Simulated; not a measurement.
## Cd2S: equation of state with LDA

Crystal: Cd2S.

```
Cd S
1.0
     3.96267    0.00000    0.00000
    -1.98134    3.43177    0.00000
     0.00000    0.00000    5.80919
Cd S
2 1
Direct
  0.33333 0.66667 0.93272
  0.66667 0.33333 0.57873
  0.33333 0.66667 0.36571
```

The cell comes from a database or a generator and needn't be the stable form of this composition.

```json
{
 "Program": "unnamed code",
 "Task": "equation of state",
 "Functional": "LDA",
 "Potentials or basis": "built-in PAW",
 "Cutoff": "420 eV",
 "Density cutoff": "1680 eV",
 "k mesh": "8 × 8 × 5",
 "Occupations": "fermi-dirac, width 0.05 eV",
 "Spin": "no spin polarisation"
}
```

- Equilibrium volume: 23.62 Å³/atom (rough: see the caveat)
- Bulk modulus at fixed shape and positions: 59 GPa (rough)

Energy against volume, from the lowest point:
| volume (Å³/atom) | energy (meV/atom) |
| --- | --- |
| 24.753 | 0.00 |
| 25.280 | 9.61 |
| 25.806 | 22.06 |
| 26.333 | 36.99 |
| 26.860 | 54.11 |
| 27.386 | 73.13 |
| 27.913 | 93.80 |

All runs of the series together: 77 s on 2 threads of Intel(R) Xeon(R) Processor @ 2.50GHz (Skylake/Cascade Lake), on a shared host.

Caveat: the minimum lies near or beyond the end of the volumes run; the cell was scaled at fixed shape and fractional positions, which overstates the stiffness of a crystal with free parameters, most of all of layers and chains.
